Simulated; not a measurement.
# C₄H₂F₂Sn: single points with varied inputs

Aim: run C₄H₂F₂Sn under a spread of inputs, and see what each costs and gives.

The runs use an electronic-structure code, Gaussian basis; the settings change from run to run.

## Step 1: The relaxed structure

The structure was relaxed beforehand with PBE0-D4 in a triple-zeta def2 set. Sn takes a core potential in def2 sets; no spin-orbit term is included.

SMILES `C#[C][Sn]([F])([F])[C]#C`, 9 atoms, charge 0, spin multiplicity 1.

Atoms are counted from 1 here; the program's logs count them from 0.

Bond lengths: C1–C2 1.204 Å, C1–H8 1.067 Å, C2–Sn3 2.044 Å, Sn3–F4 1.897 Å, Sn3–F5 1.897 Å, Sn3–C6 2.044 Å, C6–C7 1.204 Å, C7–H9 1.067 Å. Angles: C2–C1–H8 179.9°, C1–C2–Sn3 179.5°, C2–Sn3–F4 108.6°, C2–Sn3–F5 108.6°, C2–Sn3–C6 117.8°, F4–Sn3–F5 103.7°, F4–Sn3–C6 108.6°, F5–Sn3–C6 108.6°, Sn3–C6–C7 179.5°, C6–C7–H9 179.8°.

## Step 2: revPBE/def2-mTZVP

Options: atoms shaken by 0.08 Å, D3(BJ) with three-body dispersion.

in.yaml reads:

```yaml
crystal:
  periodic: [false, false, false]
  atoms:
    - {symbol: C, position_ang: [1.094351, -2.674779, -0.197193]}
    - {symbol: C, position_ang: [0.775931, -1.491010, -0.377926]}
    - {symbol: Sn, position_ang: [0.252933, 0.334308, -0.744501]}
    - {symbol: F, position_ang: [-0.815105, 0.385087, -2.294989]}
    - {symbol: F, position_ang: [1.582503, 1.303658, -1.179478]}
    - {symbol: C, position_ang: [-0.929918, 1.461328, 0.620944]}
    - {symbol: C, position_ang: [-1.512122, 1.967088, 1.563829]}
    - {symbol: H, position_ang: [1.526956, -3.850309, 0.082746]}
    - {symbol: H, position_ang: [-1.994279, 2.536890, 2.383603]}
basis:
  gaussian: {orbitals: def2-mTZVP}
hamiltonian: {xc: {name: revPBE}, dispersion: d3bjatm}
```

Launch:

```console
$ dft run in.yaml --threads 4 --pin off --events-out ev --progress --plain --max-ram 11315MiB
```

Output:

```text
Functional definition: revPBE
  name "revPBE"
  cite "Zhang & Yang, Phys. Rev. Lett. 80, 890 (1998) doi:10.1103/PhysRevLett.80.890"
  cite "Perdew, Burke & Ernzerhof, Phys. Rev. Lett. 77, 3865 (1996) doi:10.1103/PhysRevLett.77.3865"
  parameter kappa = 1.245
  parameter beta = 0.06672455060314922
  exchange = pbe_x(kappa = kappa, mu = beta*pi^2/3)
  correlation = pbe_c(beta = beta)
1487 factors; their error is unknown
mean field evaluation 1: about -15425.9141 eV, gradient 9.0e1 eV
mean field evaluation 2: about -15391.3130 eV, gradient 1.6e2 eV
mean field evaluation 4: about -15442.0404 eV, gradient 2.2e1 eV
mean field evaluation 8: about -15443.0700 eV, gradient 3.7e-1 eV
mean field evaluation 16: about -15443.0489 eV, gradient 1.3e-3 eV
mean field -15443.04885712 eV, -567.5215778247 hartree, gradient 2.2e-5 eV, S^2 0.000000; 0 other end points of the search recorded, 0 dependent functions left out
reference -15443.04892595 eV, -567.5215803540 hartree; 33, 33 occupied and 123, 123 virtual orbitals, 1487 factors
Total energy: -15443.51084653 eV, -567.5385556224 hartree
```

It took 0.7 s on 4 threads of AMD EPYC 9R45, shared host.

## Step 3: HSE06/def2-SVPD

Options: charge -1, multiplicity 2, restricted open-shell orbitals, relativity set to none, high accuracy.

in.yaml reads:

```yaml
crystal:
  periodic: [false, false, false]
  atoms:
    - {symbol: C, position_ang: [1.164273, -2.663189, -0.081956]}
    - {symbol: C, position_ang: [0.800779, -1.543938, -0.335649]}
    - {symbol: Sn, position_ang: [0.177610, 0.358157, -0.749755]}
    - {symbol: F, position_ang: [-0.866871, 0.322928, -2.333232]}
    - {symbol: F, position_ang: [1.689177, 1.398421, -1.231900]}
    - {symbol: C, position_ang: [-0.864982, 1.354819, 0.698521]}
    - {symbol: C, position_ang: [-1.477681, 1.933381, 1.558225]}
    - {symbol: H, position_ang: [1.487299, -3.655328, 0.140343]}
    - {symbol: H, position_ang: [-2.021003, 2.448349, 2.318304]}
basis:
  gaussian: {orbitals: def2-SVPD}
total_charge: -1
magnetization: {spin_polarized: false, initial_magnetization: 1}
hamiltonian: {xc: {name: HSE06}, pseudopotentials: {relativity: none}}
accuracy: high
output: {forces: true}
```

The command is unchanged.

Output:

```text
Functional definition: HSE06
  name "HSE06"
  cite "Heyd, Scuseria & Ernzerhof, J. Chem. Phys. 118, 8207 (2003) doi:10.1063/1.1564060"
  cite "Krukau, Vydrov, Izmaylov & Scuseria, J. Chem. Phys. 125, 224106 (2006) doi:10.1063/1.2404663"
  cite "Heyd & Scuseria, J. Chem. Phys. 120, 7274 (2004) doi:10.1063/1.1668634"
  cite "Ernzerhof & Perdew, J. Chem. Phys. 109, 3313 (1998) doi:10.1063/1.476928"
  cite "Perdew, Burke & Ernzerhof, Phys. Rev. Lett. 77, 3865 (1996) doi:10.1103/PhysRevLett.77.3865"
  parent pbe
  parameter a = 0.25
  parameter omega = 0.11/bohr
  # The whole range is PBE's own exchange, as in plane waves. The composition of these papers is wPBEh.
  exchange = pbe_x - a*pbe_x_sr(omega) + a*exact_x_sr(omega)
  correlation = pbe_c
3547 factors; integrals over basis functions are off by at most 3.3e-9 eV
177 factors; integrals over basis functions are off by at most 1.1e-9 eV
mean field evaluation 1: about -15415.8441 eV, gradient 5.7e1 eV
mean field evaluation 2: about -15416.1742 eV, gradient 5.7e1 eV
mean field evaluation 4: about -15423.6053 eV, gradient 2.4e1 eV
mean field evaluation 8: about -15425.1391 eV, gradient 1.1e0 eV
mean field evaluation 16: about -15425.1630 eV, gradient 3.1e-3 eV
mean field evaluation 32: about -15425.1630 eV, gradient 2.1e-7 eV
mean field evaluation 64: about -15424.3099 eV, gradient 4.5e0 eV
mean field evaluation 96: about -15425.0224 eV, gradient 2.5e-1 eV
mean field evaluation 128: about -15425.0029 eV, gradient 1.5e-1 eV
mean field -15425.16298185 eV, -566.8642840320 hartree, gradient 5.0e-8 eV, S^2 0.750000; 12 other end points of the search recorded, 0 dependent functions left out
the calculation of the forces begins
reference -15425.16298690 eV, -566.8642842175 hartree; 34, 33 occupied and 140, 141 virtual orbitals, 3547 factors
Total energy: -15425.16298690 eV, -566.8642842175 hartree
Atom 0 at     1.164273    -2.663189    -0.081956 Å, force     0.930604    -2.801199     0.583776 eV/Å
Atom 1 at     0.800779    -1.543938    -0.335649 Å, force    -0.958698     2.936622    -0.642668 eV/Å
Atom 2 at     0.177610     0.358157    -0.749755 Å, force    -0.774003    -1.659761     3.407352 eV/Å
Atom 3 at    -0.866871     0.322928    -2.333232 Å, force    -0.775483     0.348416    -2.225653 eV/Å
Atom 4 at     1.689177     1.398421    -1.231900 Å, force     1.553189     1.327483    -1.219504 eV/Å
Atom 5 at    -0.864982     1.354819     0.698521 Å, force     1.610954    -1.533853    -2.238182 eV/Å
Atom 6 at    -1.477681     1.933381     1.558225 Å, force    -1.536106     1.490117     2.114898 eV/Å
Atom 7 at     1.487299    -3.655328     0.140343 Å, force     0.060704    -0.203437     0.056571 eV/Å
Atom 8 at    -2.021003     2.448349     2.318304 Å, force    -0.111160     0.095611     0.163411 eV/Å
Dipole moment:    -0.022680    -0.050664     0.105428 e Å
```

Run time: 26 s. Hardware: 4 threads of AMD EPYC 9R45, shared host; peak memory 1.3 GiB.

Largest force 3.868 eV/Å.

## Step 4: B2PLYP/x2c-TZVPPall

Options: a point charge of 0.50 e beside it, high accuracy.

Changes to in.yaml since step 3:

```diff
@@ -13,6 +13,4 @@
 basis:
-  gaussian: {orbitals: def2-SVPD}
-total_charge: -1
-magnetization: {spin_polarized: false, initial_magnetization: 1}
-hamiltonian: {xc: {name: HSE06}, pseudopotentials: {relativity: none}}
+  gaussian: {orbitals: x2c-TZVPPall, point_charges: [{charge: 0.50, position_ang: [6.465, 0.308, 0.600]}]}
+hamiltonian: {xc: {name: B2PLYP}}
 accuracy: high
```

Same command.

Output:

```text
Functional definition: B2PLYP
  name "B2PLYP"
  cite "Grimme, J. Chem. Phys. 124, 034108 (2006) doi:10.1063/1.2148954"
  cite "Becke, Phys. Rev. A 38, 3098 (1988) doi:10.1103/PhysRevA.38.3098"
  cite "Lee, Yang & Parr, Phys. Rev. B 37, 785 (1988) doi:10.1103/PhysRevB.37.785"
  parameter a = 0.53
  parameter c = 0.27
  exchange = (1 - a)*b88_x + a*exact_x
  correlation = (1 - c)*lyp_c + c*(mp2_os + mp2_ss)
4472 factors; integrals over basis functions are off by at most 1.9e-7 eV
mean field evaluation 1: about -177653.4440 eV, gradient 6.8e1 eV
mean field evaluation 2: about -177653.7211 eV, gradient 6.8e1 eV
mean field evaluation 4: about -177662.2055 eV, gradient 1.0e1 eV
mean field evaluation 8: about -177662.4173 eV, gradient 1.6e0 eV
mean field evaluation 16: about -177662.4231 eV, gradient 2.0e-4 eV
mean field -177662.42307994 eV, -6528.9736242722 hartree, gradient 7.9e-8 eV, S^2 0.000000; 0 other end points of the search recorded, 0 dependent functions left out
24 core orbitals not correlated: weight in the atoms' cores, before any rotation towards them, 1.000 or more for the frozen orbitals, at most 0.000 for the correlated occupied ones
reference -177662.42310968 eV, -6528.9736253650 hartree; 23, 23 occupied and 227, 227 virtual orbitals, 4472 factors
second order -47.08163747 eV of doubles, -0.00000000 eV of singles
the calculation of the forces begins
Total energy: -177675.13515179 eV, -6529.4407842963 hartree
Relativity: scalar
Atom 0 at     1.164273    -2.663189    -0.081956 Å, force     0.270051    -0.758233     0.183438 eV/Å
Atom 1 at     0.800779    -1.543938    -0.335649 Å, force    -0.082263     0.506566    -0.112259 eV/Å
Atom 2 at     0.177610     0.358157    -0.749755 Å, force    -0.422697    -0.090205     0.173160 eV/Å
Atom 3 at    -0.866871     0.322928    -2.333232 Å, force    -0.075478    -0.005903    -0.190491 eV/Å
Atom 4 at     1.689177     1.398421    -1.231900 Å, force     0.401083     0.175162    -0.062598 eV/Å
Atom 5 at    -0.864982     1.354819     0.698521 Å, force     0.338645    -0.271635    -0.402850 eV/Å
Atom 6 at    -1.477681     1.933381     1.558225 Å, force    -0.393436     0.376922     0.572755 eV/Å
Atom 7 at     1.487299    -3.655328     0.140343 Å, force    -0.073525     0.114955    -0.036655 eV/Å
Atom 8 at    -2.021003     2.448349     2.318304 Å, force     0.056888    -0.064142    -0.103862 eV/Å
Dipole moment:    -0.253186    -0.344942     0.722377 e Å
```

Run time: 32 s. Hardware: 4 threads of AMD EPYC 9R45, shared host; peak memory 2.3 GiB.

Largest force 0.826 eV/Å, dipole 4.03 D.

## Step 5: r2SCAN0/def2-SVP

Set apart from the defaults: multiplicity 3, a point charge of -1.00 e beside it.

Changes to in.yaml since step 4:

```diff
@@ -13,5 +13,5 @@
 basis:
-  gaussian: {orbitals: x2c-TZVPPall, point_charges: [{charge: 0.50, position_ang: [6.465, 0.308, 0.600]}]}
-hamiltonian: {xc: {name: B2PLYP}}
-accuracy: high
+  gaussian: {orbitals: def2-SVP, point_charges: [{charge: -1.00, position_ang: [4.768, -0.468, -0.377]}]}
+magnetization: {spin_polarized: true, initial_magnetization: 2}
+hamiltonian: {xc: {name: r2SCAN0}}
 output: {forces: true}
```

Launched as before.

Output:

```text
Functional definition: r2SCAN0
  name "r2SCAN0"
  cite "Bursch, Neugebauer, Ehlert & Grimme, J. Chem. Phys. 156, 134105 (2022) doi:10.1063/5.0086040"
  cite "Furness, Kaplan, Ning, Perdew & Sun, J. Phys. Chem. Lett. 11, 8208 (2020) doi:10.1021/acs.jpclett.0c02405"
  cite "Furness, Kaplan, Ning, Perdew & Sun, J. Phys. Chem. Lett. 11, 9248 (2020) doi:10.1021/acs.jpclett.0c03077"
  parent r2scan
  parameter a = 0.25
  parameter k0 = 0.174
  parameter k1 = 0.065
  parameter a1 = 4.9479
  exchange = (1 - a)*r2scan_x(k0 = k0, k1 = k1, a1 = a1) + a*exact_x
  correlation = r2scan_c
1280 factors; integrals over basis functions are off by at most 1.2e-3 eV
mean field evaluation 1: about -15411.5183 eV, gradient 4.8e1 eV
mean field evaluation 2: about -15289.5633 eV, gradient 1.2e2 eV
mean field evaluation 4: about -15413.6252 eV, gradient 3.3e1 eV
mean field evaluation 8: about -15424.6600 eV, gradient 5.1e0 eV
mean field evaluation 16: about -15425.2297 eV, gradient 1.3e-1 eV
mean field evaluation 32: about -15425.2302 eV, gradient 9.1e-3 eV
mean field -15425.23019866 eV, -566.8667542042 hartree, gradient 2.7e-8 eV, S^2 2.010039; 2 other end points of the search recorded, 0 dependent functions left out
the calculation of the forces begins
reference -15425.23021052 eV, -566.8667546399 hartree; 34, 32 occupied and 86, 88 virtual orbitals, 1280 factors
Total energy: -15425.23021052 eV, -566.8667546399 hartree
Atom 0 at     1.164273    -2.663189    -0.081956 Å, force     0.072405    -0.463702     0.100572 eV/Å
Atom 1 at     0.800779    -1.543938    -0.335649 Å, force    -0.524975     0.539546    -0.017693 eV/Å
Atom 2 at     0.177610     0.358157    -0.749755 Å, force     0.967823    -0.464780     0.719210 eV/Å
Atom 3 at    -0.866871     0.322928    -2.333232 Å, force    -0.472986     0.101769    -0.751846 eV/Å
Atom 4 at     1.689177     1.398421    -1.231900 Å, force    -0.127061     0.482750    -0.312004 eV/Å
Atom 5 at    -0.864982     1.354819     0.698521 Å, force     6.279105    -5.969961    -8.679185 eV/Å
Atom 6 at    -1.477681     1.933381     1.558225 Å, force    -6.335972     5.970557     8.798000 eV/Å
Atom 7 at     1.487299    -3.655328     0.140343 Å, force     0.170666    -0.123847     0.022537 eV/Å
Atom 8 at    -2.021003     2.448349     2.318304 Å, force    -0.036616     0.025785     0.046478 eV/Å
Dipole moment:     0.016414    -0.296143     0.806905 e Å
```

Wall time 11 s (4 threads of AMD EPYC 9R45, shared host); peak memory 0.56 GiB.

Largest force 12.377 eV/Å, dipole 4.13 D, ⟨S²⟩ 2.010.

## Step 6: RPA/def2-TZVP

Set apart from the defaults: atoms shaken by 0.15 Å, finite nuclei, the search for lower states set to light.

in.yaml reads:

```yaml
crystal:
  periodic: [false, false, false]
  atoms:
    - {symbol: C, position_ang: [1.121063, -2.635510, -0.022768]}
    - {symbol: C, position_ang: [0.656533, -1.614061, -0.163967]}
    - {symbol: Sn, position_ang: [0.172876, 0.461907, -1.124898]}
    - {symbol: F, position_ang: [-0.507302, 0.172042, -2.128275]}
    - {symbol: F, position_ang: [1.707963, 1.583899, -1.469267]}
    - {symbol: C, position_ang: [-0.679704, 1.430509, 0.761346]}
    - {symbol: C, position_ang: [-1.231894, 1.957683, 1.498040]}
    - {symbol: H, position_ang: [1.778176, -3.496477, 0.033221]}
    - {symbol: H, position_ang: [-1.976352, 2.455950, 2.213968]}
basis:
  gaussian: {orbitals: def2-TZVP, nuclear_model: gaussian}
hamiltonian: {xc: {name: HF}}
correlation: {method: rpa}
scf: {lower_state_search: light}
```

The command is unchanged.

Output:

```text
Functional definition: HF
  name "HF"
  cite "Fock, Z. Phys. 61, 126 (1930) doi:10.1007/BF01340294"
  parent pbe
  exchange = exact_x
  correlation = 0
1777 factors; integrals over basis functions are off by at most 8.9e-4 eV
mean field evaluation 1: about -15340.4465 eV, gradient 6.3e1 eV
mean field evaluation 2: about -15341.1283 eV, gradient 6.2e1 eV
mean field evaluation 4: about -15348.4285 eV, gradient 5.4e0 eV
mean field evaluation 8: about -15348.5193 eV, gradient 3.7e-1 eV
mean field evaluation 16: about -15348.5201 eV, gradient 2.3e-6 eV
mean field -15348.52007147 eV, -564.0477090260 hartree, gradient 2.3e-6 eV, S^2 0.000000; 0 other end points of the search recorded, 0 dependent functions left out
10 core orbitals not correlated: weight in the atoms' cores, before any rotation towards them, 0.995 or more for the frozen orbitals, at most 0.005 for the correlated occupied ones
reference -15348.52007147 eV, -564.0477090260 hartree; 23, 23 occupied and 215, 215 virtual orbitals, 1777 factors
Total energy: -15390.00250012 eV, -565.5721601610 hartree
```

It took 2.9 s on 4 threads of AMD EPYC 9R45, shared host; peak memory 0.69 GiB.

## Step 7: PBE0/ANO-RCC-VTZP

This run has multiplicity 3.

in.yaml reads:

```yaml
crystal:
  periodic: [false, false, false]
  atoms:
    - {symbol: C, position_ang: [1.164273, -2.663189, -0.081956]}
    - {symbol: C, position_ang: [0.800779, -1.543938, -0.335649]}
    - {symbol: Sn, position_ang: [0.177610, 0.358157, -0.749755]}
    - {symbol: F, position_ang: [-0.866871, 0.322928, -2.333232]}
    - {symbol: F, position_ang: [1.689177, 1.398421, -1.231900]}
    - {symbol: C, position_ang: [-0.864982, 1.354819, 0.698521]}
    - {symbol: C, position_ang: [-1.477681, 1.933381, 1.558225]}
    - {symbol: H, position_ang: [1.487299, -3.655328, 0.140343]}
    - {symbol: H, position_ang: [-2.021003, 2.448349, 2.318304]}
basis:
  gaussian: {orbitals: ANO-RCC-VTZP}
magnetization: {spin_polarized: true, initial_magnetization: 2}
hamiltonian: {xc: {name: PBE0}}
```

Same command.

Output:

```text
Functional definition: PBE0
  name "PBE0"
  cite "Adamo & Barone, J. Chem. Phys. 110, 6158 (1999) doi:10.1063/1.478522"
  cite "Perdew, Burke & Ernzerhof, Phys. Rev. Lett. 77, 3865 (1996) doi:10.1103/PhysRevLett.77.3865"
  parent pbe
  parameter a = 0.25
  parameter kappa = 0.804
  parameter beta = 0.06672455060314922
  exchange = (1 - a)*pbe_x(kappa = kappa, mu = beta*pi^2/3) + a*exact_x
  correlation = pbe_c(beta = beta)
2208 factors; their error is unknown
mean field evaluation 1: about -177658.0534 eV, gradient 5.1e1 eV
mean field evaluation 2: about -177649.7011 eV, gradient 7.4e1 eV
mean field evaluation 4: about -177665.9480 eV, gradient 1.7e1 eV
mean field evaluation 8: about -177668.1710 eV, gradient 1.1e0 eV
mean field evaluation 16: about -177669.0806 eV, gradient 2.7e-1 eV
mean field evaluation 32: about -177669.2737 eV, gradient 3.1e-5 eV
mean field -177669.27365513 eV, -6529.2253782669 hartree, gradient 9.2e-6 eV, S^2 2.007985; 4 other end points of the search recorded, 0 dependent functions left out
reference -177669.27372305 eV, -6529.2253807631 hartree; 48, 46 occupied and 228, 230 virtual orbitals, 2208 factors
Total energy: -177669.27372305 eV, -6529.2253807631 hartree
Relativity: scalar
```

Run time: 32 s. Hardware: 4 threads of AMD EPYC 9R45, shared host; peak memory 2.7 GiB.

⟨S²⟩ 2.008.

## Step 8: B97M-V/def2-TZVPP

Options: coordinates scaled by 0.96, high accuracy, the search for lower states set to full.

in.yaml reads:

```yaml
crystal:
  periodic: [false, false, false]
  atoms:
    - {symbol: C, position_ang: [1.117702, -2.556662, -0.078678]}
    - {symbol: C, position_ang: [0.768748, -1.482181, -0.322223]}
    - {symbol: Sn, position_ang: [0.170506, 0.343830, -0.719764]}
    - {symbol: F, position_ang: [-0.832196, 0.310011, -2.239903]}
    - {symbol: F, position_ang: [1.621609, 1.342485, -1.182624]}
    - {symbol: C, position_ang: [-0.830383, 1.300626, 0.670580]}
    - {symbol: C, position_ang: [-1.418574, 1.856046, 1.495896]}
    - {symbol: H, position_ang: [1.427807, -3.509115, 0.134729]}
    - {symbol: H, position_ang: [-1.940163, 2.350415, 2.225572]}
basis:
  gaussian: {orbitals: def2-TZVPP}
hamiltonian: {xc: {name: B97M-V}}
accuracy: high
scf: {lower_state_search: full}
```

Same command.

Output:

```text
Functional definition: B97M-V
  name "B97M-V"
  cite "Mardirossian & Head-Gordon, J. Chem. Phys. 142, 074111 (2015) doi:10.1063/1.4907719"
  cite "Becke, J. Chem. Phys. 107, 8554 (1997) doi:10.1063/1.475007"
  cite "Vydrov & Van Voorhis, J. Chem. Phys. 133, 244103 (2010) doi:10.1063/1.3521275"
  # Of w^i u^j: cxij and so on, Table III.
  parameter cx00 = 1.000
  parameter cx01 = 1.308
  parameter cx02 = 1.901
  parameter cx10 = 0.416
  parameter cx11 = 3.070
  parameter css00 = 1.000
  parameter css02 = -1.855
  parameter css10 = -5.668
  parameter css32 = -20.497
  parameter css42 = -20.364
  parameter cos00 = 1.000
  parameter cos01 = 1.573
  parameter cos03 = -6.298
  parameter cos10 = 2.535
  parameter cos32 = -6.427
  parameter b = 6.0
  parameter c = 0.01
  gx(w, u) = cx00 + cx01*u + cx02*u^2 + (cx10 + cx11*u)*w
  gss(w, u) = css00 + css02*u^2 + css10*w + (css32*w^3 + css42*w^4)*u^2
  gos(w, u) = cos00 + cos01*u + cos03*u^3 + cos10*w + cos32*w^3*u^2
  exchange = spin_sum(e_x_unif_s*gx(b97_w, b97_u_x))
  correlation = spin_sum(e_c_pw_mod_same_spin*gss(b97_w, b97_u_same))
      + integral(e_c_pw_mod_opposite_spin*gos(b97_w_opposite, b97_u_opposite)) + vv10(b, c)
4358 factors; integrals over basis functions are off by at most 1.5e-7 eV
mean field evaluation 1: about -15428.8398 eV, gradient 8.9e1 eV
mean field evaluation 2: about -15428.8440 eV, gradient 8.9e1 eV
mean field evaluation 4: about -15444.1517 eV, gradient 2.2e1 eV
mean field evaluation 8: about -15445.1300 eV, gradient 1.7e-1 eV
mean field evaluation 16: about -15445.1295 eV, gradient 9.9e-5 eV
mean field -15445.12954497 eV, -567.5980416928 hartree, gradient 4.6e-8 eV, S^2 0.000000; 0 other end points of the search recorded, 0 dependent functions left out
reference -15445.12955333 eV, -567.5980419999 hartree; 33, 33 occupied and 231, 231 virtual orbitals, 4358 factors
Total energy: -15445.12955333 eV, -567.5980419999 hartree
```

It took 19 s on 4 threads of AMD EPYC 9R45, shared host; peak memory 2 GiB.

(Continued in part 2 of 2.)
